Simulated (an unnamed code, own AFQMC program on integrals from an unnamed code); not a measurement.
# SiGeH4OF+ (singlet): AFQMC on the coupled-cluster ladder as a vertical ion, def2-TZVP, part 2 of 2

unnamed code, Gaussian basis, and an in-house AFQMC program on its integrals; all values are calculated; def2-TZVP, frozen cores. Earlier steps stand in the parts before.

### 8 CCSD(T) on RHF

Contents of in.yaml:

```yaml
crystal:
  periodic: [false, false, false]
  atoms:
    - {symbol: O, position_ang: [1.683273, 1.445287, -0.058798]}
    - {symbol: Ge, position_ang: [0.811224, 0.233621, 0.917417]}
    - {symbol: F, position_ang: [1.962409, -1.082247, 0.881375]}
    - {symbol: Si, position_ang: [-1.131348, -0.630423, -0.295779]}
    - {symbol: H, position_ang: [1.340632, 2.340278, 0.047607]}
    - {symbol: H, position_ang: [-2.108313, 0.493060, -0.417983]}
    - {symbol: H, position_ang: [-0.740180, -1.126853, -1.648552]}
    - {symbol: H, position_ang: [-1.725596, -1.729824, 0.519012]}
basis:
  gaussian: {orbitals: "def2-QZVPP.json"}
total_charge: 1
magnetization: {spin_polarized: false}
correlation: {method: ccsd_t, electrons: outside_noble_gas}
```

Command:

```console
$ dft run in.yaml --threads 1 --pin off --events-out ev --progress --plain --max-ram 15360MiB --backend cuda --devices 0, --max-vram 18GiB
```

Output:

```text
Functional definition: HF
  name "HF"
  cite "Fock, Z. Phys. 61, 126 (1930) doi:10.1007/BF01340294"
  parent pbe
  exchange = exact_x
  correlation = 0
2451 factors; integrals over basis functions are off by at most 7.8e-4 eV
mean field evaluation 1: about -69129.1469 eV, gradient 7.5e1 eV
mean field evaluation 2: about -69129.2571 eV, gradient 7.5e1 eV
mean field evaluation 4: about -69139.0203 eV, gradient 5.6e0 eV
mean field evaluation 8: about -69139.1452 eV, gradient 6.5e-1 eV
mean field evaluation 16: about -69139.1479 eV, gradient 5.4e-6 eV
mean field evaluation 32: about -69122.9522 eV, gradient 7.6e1 eV
mean field -69139.14790439 eV, -2540.8168212889 hartree, gradient 5.4e-6 eV, S^2 0.000000; 1 other end points of the search recorded, 0 dependent functions left out
21 core orbitals not correlated: weight in the atoms' cores, before any rotation towards them, 0.975 or more for the frozen orbitals, at most 0.027 for the correlated occupied ones
reference -69139.14790439 eV, -2540.8168212889 hartree; 12, 12 occupied and 360, 360 virtual orbitals, 2451 factors
second order -21.20015993 eV of doubles, -0.00000000 eV of singles
cycle   1  -20.94337265 eV  change    2.6e-1 eV  update   1.3e-1
cycle   2  -21.51231728 eV  change   -5.7e-1 eV  update   5.4e-2
cycle   3  -21.71985161 eV  change   -2.1e-1 eV  update   2.9e-2
cycle   4  -21.70068843 eV  change    1.9e-2 eV  update   9.0e-3
cycle   5  -21.68992755 eV  change    1.1e-2 eV  update   4.9e-3
cycle   6  -21.69361952 eV  change   -3.7e-3 eV  update   2.2e-3
cycle   7  -21.69378274 eV  change   -1.6e-4 eV  update   1.0e-3
cycle   8  -21.69318716 eV  change    6.0e-4 eV  update   4.3e-4
cycle   9  -21.69340494 eV  change   -2.2e-4 eV  update   2.2e-4
cycle  10  -21.69361130 eV  change   -2.1e-4 eV  update   1.0e-4
cycle  11  -21.69345978 eV  change    1.5e-4 eV  update   5.2e-5
cycle  12  -21.69350268 eV  change   -4.3e-5 eV  update   2.9e-5
cycle  13  -21.69350021 eV  change    2.5e-6 eV  update   1.1e-5
perturbative correction -0.87922047 eV, -0.0323107564 hartree
Total energy: -69161.72062507 eV, -2541.6463534735 hartree
```

It took 26 s on 1 × NVIDIA H100 80GB HBM3 with 1 thread of AMD EPYC 7R13 (Zen 3), shared host; peak host memory 3.9 GiB.

From the report: correlation -22.5727 eV; T1 0.019; largest double amplitude 0.07.

### 9 wB97M-V (unrestricted)

Changes to in.yaml since step 8:

```diff
@@ -12,5 +12,6 @@
 basis:
-  gaussian: {orbitals: "def2-QZVPP.json"}
+  gaussian: {orbitals: def2-TZVP}
 total_charge: 1
-magnetization: {spin_polarized: false}
-correlation: {method: ccsd_t, electrons: outside_noble_gas}
+magnetization: {spin_polarized: true, initial_magnetization: 0}
+hamiltonian: {xc: {name: wB97M-V}}
+output: {orbitals: {seedname: orbitals}}
```

Command:

```console
$ dft run in.yaml --threads 1 --pin off --events-out ev --progress --plain --max-ram 5120MiB --backend cpu
```

Output:

```text
Functional definition: wB97M-V
  name "wB97M-V"
  cite "Mardirossian & Head-Gordon, J. Chem. Phys. 144, 214110 (2016) doi:10.1063/1.4952647"
  cite "Becke, J. Chem. Phys. 107, 8554 (1997) doi:10.1063/1.475007"
  cite "Vydrov & Van Voorhis, J. Chem. Phys. 133, 244103 (2010) doi:10.1063/1.3521275"
  # Of w^i u^j: cxij and so on, Table III.
  parameter omega = 0.3/bohr
  parameter cx = 0.15
  parameter cx01 = 1.007
  parameter cx10 = 0.259
  parameter css00 = 0.443
  parameter css04 = -1.437
  parameter css10 = -4.535
  parameter css20 = -3.390
  parameter css43 = 4.278
  parameter cos00 = 1.000
  parameter cos10 = 1.358
  parameter cos20 = 2.924
  parameter cos21 = -8.812
  parameter cos60 = -1.390
  parameter cos61 = 9.142
  parameter b = 6.0
  parameter c = 0.01
  gx(w, u) = 1 - cx + cx01*u + cx10*w
  gss(w, u) = css00 + css04*u^4 + css10*w + css20*w^2 + css43*w^4*u^3
  gos(w, u) = cos00 + cos10*w + (cos20 + cos21*u)*w^2 + (cos60 + cos61*u)*w^6
  exchange = spin_sum(e_x_unif_sr(omega)*gx(b97_w, b97_u_x)) + cx*exact_x_sr(omega) + exact_x_lr(omega)
  correlation = spin_sum(e_c_pw_mod_same_spin*gss(b97_w, b97_u_same))
      + integral(e_c_pw_mod_opposite_spin*gos(b97_w_opposite, b97_u_opposite)) + vv10(b, c)
1121 factors; their error is unknown
250 factors; integrals over basis functions are off by at most 1.1e-5 eV
mean field evaluation 1: about -69199.9186 eV, gradient 6.7e1 eV
mean field evaluation 2: about -69167.4162 eV, gradient 1.1e2 eV
mean field evaluation 4: about -69214.1848 eV, gradient 8.9e0 eV
mean field evaluation 8: about -69214.4165 eV, gradient 1.4e-1 eV
mean field evaluation 16: about -69214.5982 eV, gradient 2.5e-3 eV
mean field -69214.59822981 eV, -2543.5895696057 hartree, gradient 6.4e-5 eV, S^2 0.000000; 0 other end points of the search recorded, 0 dependent functions left out
reference -69214.59827715 eV, -2543.5895713456 hartree; 33, 33 occupied and 138, 138 virtual orbitals, 1121 factors
Total energy: -69214.59827715 eV, -2543.5895713456 hartree
```

Wall time 26 s (1 thread of AMD EPYC 7R13 (Zen 3), shared host); peak memory 3.9 GiB.

From the report: ⟨S²⟩ of the determinant 0.000 (pure singlet: 0.00).

### 10 B2PLYP (unrestricted)

Changes to in.yaml since step 9:

```diff
@@ -15,3 +15,3 @@
 magnetization: {spin_polarized: true, initial_magnetization: 0}
-hamiltonian: {xc: {name: wB97M-V}}
-output: {orbitals: {seedname: orbitals}}
+hamiltonian: {xc: {name: B2PLYP}}
+correlation: {electrons: outside_noble_gas}
```

Same command.

Output:

```text
Functional definition: B2PLYP
  name "B2PLYP"
  cite "Grimme, J. Chem. Phys. 124, 034108 (2006) doi:10.1063/1.2148954"
  cite "Becke, Phys. Rev. A 38, 3098 (1988) doi:10.1103/PhysRevA.38.3098"
  cite "Lee, Yang & Parr, Phys. Rev. B 37, 785 (1988) doi:10.1103/PhysRevB.37.785"
  parameter a = 0.53
  parameter c = 0.27
  exchange = (1 - a)*b88_x + a*exact_x
  correlation = (1 - c)*lyp_c + c*(mp2_os + mp2_ss)
1155 factors; integrals over basis functions are off by at most 1.3e-3 eV
mean field evaluation 1: about -69182.5556 eV, gradient 6.5e1 eV
mean field evaluation 2: about -69182.6504 eV, gradient 6.4e1 eV
mean field evaluation 4: about -69194.9166 eV, gradient 1.7e1 eV
mean field evaluation 8: about -69196.1488 eV, gradient 1.0e0 eV
mean field evaluation 16: about -69196.1554 eV, gradient 1.2e-3 eV
mean field evaluation 32: about -69172.4462 eV, gradient 4.7e1 eV
mean field -69196.15539361 eV, -2542.9118078765 hartree, gradient 8.1e-6 eV, S^2 0.000000; 3 other end points of the search recorded, 0 dependent functions left out
21 core orbitals not correlated: weight in the atoms' cores, before any rotation towards them, 0.968 or more for the frozen orbitals, at most 0.034 for the correlated occupied ones
reference -69196.15556198 eV, -2542.9118140638 hartree; 12, 12 occupied and 138, 138 virtual orbitals, 1155 factors
second order -23.73781223 eV of doubles, -0.00000000 eV of singles
Total energy: -69202.56477128 eV, -2543.1473481614 hartree
```

Run time: 22 s. Hardware: 1 thread of AMD EPYC 7R13 (Zen 3), shared host; peak memory 4 GiB.

From the report: ⟨S²⟩ of the determinant 0.000 (pure singlet: 0.00).

### 11 Phaseless AFQMC, CISD trial on RHF

It reads the integrals that the CCSD(T) run on this determinant wrote.

Command:

```console
$ afqmc ham --method phaseless --trial cisd --walkers 900 --populations 20 --least-time 60 --time-step 0.005 --steps-per-block 50 --equilibration-blocks 28 --max-blocks 4000 --target-error 0.0003 --factor-cut 1e-05 --seed 1552 --release-times 0.21,0.42,0.63,0.9 --release-step 0.03 --release-every 5 --taylor-order 6
```

Output:

```text
orbitals 150  electrons 12 12  factors 1104 of 1155
reference energy -2540.75432073 Eh
CCSD correlation -0.73572821 Eh in 14 cycles, weight of the determinant in the CISD state 0.7884
energy of the start -2541.490048 Eh
 block  time / (1/Eh)  mean weight  energy / Eh
     1     0.250  1.0005  -2541.473510
     2     0.500  0.9996  -2541.487748
     3     0.750  1.0014  -2541.493413
     4     1.000  1.0005  -2541.504348
     5     1.250  1.0003  -2541.506647
     6     1.500  0.9981  -2541.510116
     7     1.750  1.0002  -2541.511443
     8     2.000  0.9990  -2541.514694
     9     2.250  1.0013  -2541.514469
    10     2.500  1.0008  -2541.515179
    13     3.250  1.0002  -2541.523255
    17     4.250  1.0000  -2541.514710
    21     5.250  0.9994  -2541.514676
    25     6.250  0.9989  -2541.514136
    29     7.250  0.9999  -2541.516300
    33     8.250  0.9985  -2541.521868
    37     9.250  1.0009  -2541.523223
    41    10.250  0.9993  -2541.521023
    45    11.250  0.9994  -2541.521099
    49    12.250  0.9995  -2541.520450
    53    13.250  1.0000  -2541.517750
    57    14.250  0.9992  -2541.512637
    61    15.250  1.0000  -2541.521345
    65    16.250  0.9997  -2541.521619
    69    17.250  0.9997  -2541.517224
    73    18.250  1.0008  -2541.517882
    77    19.250  1.0001  -2541.522963
    81    20.250  0.9994  -2541.521998
    85    21.250  1.0002  -2541.522257
    89    22.250  0.9994  -2541.520358
    93    23.250  0.9973  -2541.519722
    97    24.250  1.0007  -2541.519783
   101    25.250  1.0008  -2541.521207
   105    26.250  1.0007  -2541.525083
   109    27.250  0.9995  -2541.519591
   113    28.250  1.0000  -2541.524432
   117    29.250  0.9993  -2541.520911
   121    30.250  0.9995  -2541.524836
   125    31.250  0.9990  -2541.518661
   129    32.250  0.9991  -2541.526733
   133    33.250  0.9978  -2541.525599
   137    34.250  0.9998  -2541.521746
   141    35.250  0.9997  -2541.521891
   145    36.250  1.0019  -2541.518693
   149    37.250  1.0002  -2541.515500
   153    38.250  1.0009  -2541.521730
   157    39.250  1.0001  -2541.518715
   161    40.250  1.0012  -2541.516534
   165    41.250  1.0003  -2541.518740
   169    42.250  0.9989  -2541.522055
   173    43.250  1.0002  -2541.523976
   177    44.250  0.9992  -2541.521268
   181    45.250  1.0003  -2541.524065
   185    46.250  0.9998  -2541.517288
   189    47.250  1.0004  -2541.518211
   193    48.250  0.9997  -2541.523346
error from the spread of 20 populations
released: time / (1/Eh)  energy / Eh  error  mean overlap
  0.21  -2541.520259  0.000636  0.9963
  0.42  -2541.520475  0.000562  0.9930
  0.63  -2541.520839  0.000699  0.9898
  0.90  -2541.521662  0.001170  0.9856
energy -2541.520686 +/- 0.000453 Eh
```

Hardware: 1 × NVIDIA H100 80GB HBM3 with 2 threads of AMD EPYC 7R13 (Zen 3), shared host.

Energy -69158.3010 ± 0.0123 eV. Caveats: constraint bias not in the error; error above the target.

### 12 UHF

Changes to in.yaml since step 10:

```diff
@@ -15,3 +15,3 @@
 magnetization: {spin_polarized: true, initial_magnetization: 0}
-hamiltonian: {xc: {name: B2PLYP}}
-correlation: {electrons: outside_noble_gas}
+hamiltonian: {xc: hf}
+output: {orbitals: {seedname: orbitals}}
```

Command:

```console
$ dft run in.yaml --threads 1 --pin off --events-out ev --progress --plain --max-ram 15360MiB --backend cuda --devices 0, --max-vram 18GiB
```

Output:

```text
Functional definition: HF
  name "HF"
  cite "Fock, Z. Phys. 61, 126 (1930) doi:10.1007/BF01340294"
  parent pbe
  exchange = exact_x
  correlation = 0
1328 factors; their error is unknown
mean field evaluation 1: about -69126.6471 eV, gradient 5.1e1 eV
mean field evaluation 2: about -69129.3882 eV, gradient 4.6e1 eV
mean field evaluation 4: about -69136.0901 eV, gradient 1.9e0 eV
mean field evaluation 8: about -69136.1078 eV, gradient 7.5e-2 eV
mean field evaluation 16: about -69137.4463 eV, gradient 2.0e-5 eV
mean field evaluation 32: about -69137.0118 eV, gradient 2.8e0 eV
mean field evaluation 64: about -69136.0909 eV, gradient 1.9e0 eV
mean field -69137.44632507 eV, -2540.7542894022 hartree, gradient 6.6e-6 eV, S^2 0.000000; 0 other end points of the search recorded, 0 dependent functions left out
reference -69137.44632507 eV, -2540.7542894022 hartree; 33, 33 occupied and 138, 138 virtual orbitals, 1328 factors
Total energy: -69137.44632507 eV, -2540.7542894022 hartree
```

Run time: 7 s. Hardware: 1 × NVIDIA H100 80GB HBM3 with 1 thread of AMD EPYC 7R13 (Zen 3), shared host; peak host memory 4 GiB.

From the report: ⟨S²⟩ of the determinant 0.000 (pure singlet: 0.00).

### 13 All levels side by side

On the RHF determinant, counted from CCSD(T) (a yardstick, not exact):

```csv
level,energy (eV),from CCSD(T) (kJ/mol),statistical error (kJ/mol)
HF,-69137.4472,+2004.8,
MP2,-69156.7190,+145.3,
CCSD,-69157.4673,+73.1,
CCSD(T),-69158.2253,0.0,
"Phaseless AFQMC, CISD trial, step 0.005, 900 walkers",-69158.3010,-7.3,1.2
```

The functionals' totals stand on their own zeros and serve differences with other points: PBE -69202.638 eV; r2SCAN -69216.761 eV; PBE0 -69204.480 eV; B3LYP -69221.765 eV; wB97M-V -69214.598 eV; B2PLYP -69202.565 eV.

### 14 Outcome

The summary covers parts 1 to 2.

| quantity | value |
| --- | --- |
| Phaseless AFQMC, CISD trial on RHF from CCSD(T) | -7.3 ± 1.2 kJ/mol |

**Reading.** On RHF the phaseless walk with the CISD trial lies -7.3 kJ/mol from CCSD(T), 6 times its error bar. Error bars are statistical and leave out the constraint, the time step and what remains of the start.
